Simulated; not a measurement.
Program: an electronic-structure code.

input.yaml

```yaml
crystal:
  lattice:
    - [0.158661, 6.0993, 6.092365]
    - [0.158661, -6.0993, 6.092365]
    - [6.952, 0.0, 0.0]
  atoms:
    - { symbol: Si, position: [0.16524367, 0.89946794, 0.67414257] }
    - { symbol: Si, position: [0.37181818, 0.05873161, 0.10637094] }
    - { symbol: Si, position: [0.33762697, 0.602298, 0.87105932] }
    - { symbol: Si, position: [0.13721011, 0.41246108, 0.39007884] }
    - { symbol: Si, position: [0.36894237, 0.17910828, 0.50470476] }
    - { symbol: Si, position: [0.55900501, 0.38988636, 0.74849245] }
    - { symbol: Si, position: [0.15280918, 0.29984828, 0.97689847] }
    - { symbol: Si, position: [0.92457544, 0.11142084, 0.76043911] }
    - { symbol: O, position: [0.7567465, 0.24423703, 0.23633624] }
    - { symbol: O, position: [0.53500771, -0.0122625, 0.04687985] }
    - { symbol: O, position: [-0.0053875, 0.71782631, 0.15556973] }
    - { symbol: O, position: [0.42519453, 0.74897639, 0.43536918] }
    - { symbol: O, position: [0.55774931, 0.35661718, 0.98288984] }
    - { symbol: O, position: [0.40912751, 0.17163444, 0.27363774] }
    - { symbol: O, position: [0.90466262, 0.15718228, 0.53788568] }
    - { symbol: O, position: [0.09310226, 0.32060251, 0.20133021] }
    - { symbol: O, position: [0.30402965, 0.01844873, 0.58975919] }
    - { symbol: O, position: [0.23506399, 0.94261232, 0.17955715] }
    - { symbol: O, position: [0.2406504, 0.44997005, 0.89122038] }
    - { symbol: O, position: [0.26861441, 0.54099344, 0.32900083] }
    - { symbol: O, position: [0.28652552, 0.16443878, 0.94460071] }
    - { symbol: O, position: [0.03603099, 0.96459114, 0.81947256] }
    - { symbol: O, position: [0.21192969, 0.28159201, 0.52871728] }
    - { symbol: O, position: [0.45650928, 0.54311323, 0.69863741] }
    - { symbol: Si, position: [0.66149447, 0.38470664, 0.15750051] }
    - { symbol: Si, position: [0.86391692, 0.54686258, 0.63601255] }
    - { symbol: Si, position: [0.81923943, 0.09182039, 0.35463898] }
    - { symbol: Si, position: [0.65709168, 0.92922647, 0.88197549] }
    - { symbol: Si, position: [0.88541476, 0.66449426, 0.0046011] }
    - { symbol: Si, position: [0.06535475, 0.87342653, 0.25684302] }
    - { symbol: Si, position: [0.61553301, 0.79635968, 0.49299621] }
    - { symbol: Si, position: [0.42548024, 0.61213149, 0.28546233] }
    - { symbol: O, position: [0.25291515, 0.76570938, 0.79777] }
    - { symbol: O, position: [-0.03491941, 0.48213605, 0.45385459] }
    - { symbol: O, position: [0.51853106, 0.2321864, 0.63034713] }
    - { symbol: O, position: [0.99747169, 0.26067046, 0.85224239] }
    - { symbol: O, position: [0.10369283, 0.80978916, 0.47741429] }
    - { symbol: O, position: [0.98011505, 0.60582443, 0.81699325] }
    - { symbol: O, position: [0.4239765, 0.65038512, 0.06643176] }
    - { symbol: O, position: [0.56090079, 0.83697411, 0.71741075] }
    - { symbol: O, position: [0.7736815, 0.52092321, 0.05532281] }
    - { symbol: O, position: [0.74257997, 0.40481042, 0.70914529] }
    - { symbol: O, position: [0.69394173, 0.97179926, 0.43952228] }
    - { symbol: O, position: [0.74590791, 0.08890261, 0.83569849] }
    - { symbol: O, position: [0.76928755, 0.68939245, 0.53697172] }
    - { symbol: O, position: [0.55684369, 0.4732248, 0.34790732] }
    - { symbol: O, position: [0.76618586, 0.78899776, -0.06163221] }
    - { symbol: O, position: [0.95114891, 0.0088326, 0.21471565] }
    - { symbol: O, position: [0.62434713, 0.73004349, 0.25671249], spin: 1.0 }
magnetization:
  spin_polarized: true
basis:
  ecutwfc: 420.0
kpoints:
  mp_grid: { grid: [1, 1, 2] }
hamiltonian:
  xc: pbe
  pseudopotentials: { kind: paw, paw: { folder: soft_1 } }
scf:
  occupations: { method: fermi_dirac, width: 0.02 }
  lower_state_search: "off"
  max_iter: 86
md:
  timestep: 1
  n_steps: 25
  ensemble: nvt_langevin
  initial_velocities: maxwell_boltzmann
  seed: 60394
```

Command:

```bash
$ dft run input.yaml --threads 2 --pin off --max-ram 5120MiB --backend cpu --events-out ev --progress --plain --runs-dir out
```

Does this input run?

The input was rejected before any iteration.

```
Error: invalid value for `md.temperature`: is required — the nvt_* ensembles, npt_langevin and the maxwell_boltzmann velocity draw need a target temperature in K
```

The PBE dynamics run behind this (49 atoms in its input) lasted 0.02 s of wall time on 2 threads of Intel Xeon 6975P-C (Granite Rapids). The host was shared with other jobs. The program was a development build.
